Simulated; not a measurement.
**YPdF: what a guessed cell relaxes into**

Where does this trial cell of YPdF go when cell and atoms are let free?

Computed with an electronic-structure code (DFT PBE, scalar-relativistic, plane waves, PAW, unless a step's input says otherwise).

### Step 1. The starting structure

It takes space group P-6m2 (No. 187, hexagonal). The conventional cell has a = 3.852 Å, b = 3.852 Å, c = 4.364 Å, α = 90.00°, β = 90.00°, γ = 120.00°. Around Y (site symmetry -6m2) lie 6 Pd at 3.12 Å and 6 F at 3.12 Å. Around Pd (site symmetry -6m2) lie 3 F at 2.22 Å. F (site symmetry -6m2) is surrounded by 3 Pd at 2.22 Å and 6 Y at 3.12 Å.

Structure file:

```cif
data_structure
_symmetry_space_group_name_H-M 'P-6m2'
_symmetry_Int_Tables_number 187
_cell_length_a 3.8517
_cell_length_b 3.8517
_cell_length_c 4.3643
_cell_angle_alpha 90.000
_cell_angle_beta 90.000
_cell_angle_gamma 120.000
_cell_volume 56.07
loop_
_atom_site_label
_atom_site_type_symbol
_atom_site_symmetry_multiplicity
_atom_site_Wyckoff_symbol
_atom_site_fract_x
_atom_site_fract_y
_atom_site_fract_z
_atom_site_occupancy
Y1 Y 1 a 0.00000 0.00000 0.00000 1
Pd1 Pd 1 f 0.66667 0.33333 0.50000 1
F1 F 1 d 0.33333 0.66667 0.50000 1
```

A structure generator made this guess: species swapped into a database cell of SrGaSi (P-6m2, No. 187), with Y on the Sr sites, F on the Ga sites and Pd on the Si sites. Its size is a rough estimate.

### Step 2. Probe: one point on a coarse mesh

input.yaml

```yaml
crystal:
  lattice:
    - [3.8516678, 0.0, 0.0]
    - [-1.9258339, 3.33564217, 0.0]
    - [0.0, 0.0, 4.36426712]
  atoms:
    - { symbol: "Y", position: [0.0, 0.0, 0.0] }
    - { symbol: Pd, position: [0.66666667, 0.33333333, 0.5] }
    - { symbol: F, position: [0.33333333, 0.66666667, 0.5] }
basis:
  ecutwfc: 420
kpoints:
  mp_grid: { grid: [6, 6, 4] }
hamiltonian:
  xc: pbe
scf:
  occupations: { method: gaussian, width: 0.1 }
  lower_state_search: "off"
output:
  forces: true
  stress: true
  eigenvalues: true
```

Started as:

```console
$ dft run input.yaml --threads 1 --pin off --max-ram 2048MiB --backend cpu --events-out ev --progress --plain --runs-dir out
```

What it wrote, cut to the lines that bear on the results:

```text
Warning: RAYON_NUM_THREADS=1 ignored (pool sized by the plan → 1); use --threads N
[...]
Pseudopotentials: kind: paw
Pseudopotential: Y, paw, valence charge 11, recommended cutoff 420 eV (normal), Y.paw
Pseudopotential: Pd, paw, valence charge 18, recommended cutoff 420 eV (normal), Pd.paw
Pseudopotential: F, paw, valence charge 7, recommended cutoff 420 eV (normal), F.paw
Functional definition: PBE
[...]
Crystal: 3 atoms, lattice volume = 56.071 Å³
Basis set: ecut = 420 eV, 1119 PW (Γ), exchange–correlation on 54×54×60 points (8 copies of the dense FFT grid, shifted against one another)
Bands: 22, of which v1, the nominal top of the filled ones, is band 18 counted from 1 (17 counted from 0)
Symmetry: 12 space group operations
[...]
SCF iter   7: F=-11629.756567 eV  HF=-11629.756567 eV  |F-HF|=3.31e-10  |Δ(HF+E_count)|=   4.75e-9  Δρ=2.80e-6  dr2=4.42e-9  ethr=2.78e-10  ⟨swp⟩=4.2  Hψ=1467  notcnv=0
[...]
SCF converged after 7 iterations
Free energy (F): -11629.756567 eV
[...]
E sigma→0 (E₀):  -11629.752012 eV
Entropy (-TS):   -0.009108 eV (-3.036 meV/atom)
Fermi energy:    12.169490 eV
[...]
--- Forces (eV/Å), atoms counted from 1 ---
  atom   1  Y      0.00000000     0.00000000    -0.00000000
  atom   2  Pd    -0.00000000     0.00000000     0.00000000
  atom   3  F     -0.00000000    -0.00000000     0.00000000
[...]
--- Stress (GPa, compression-positive) ---
        9.689523      -0.000000      -0.000000
        0.000000       9.689523      -0.000000
       -0.000000      -0.000000     -11.062012
  P = ⅓ Tr σ = 2.7723 GPa (27.723 kbar)
--- Band table (eV; the first three rows and the last of 21) ---
[... band rows left out ...]
[...]
```

Run time: 2.4 s. Hardware: 1 thread of Arm Neoverse V1, shared host; peak memory 0.32 GiB.

From the probe: pressure 2.8 GPa, largest force 0.00 eV/Å, gap on this mesh none (metal). The relaxation goes to the converged mesh at once.

(Part 1 of 3 ends here.)
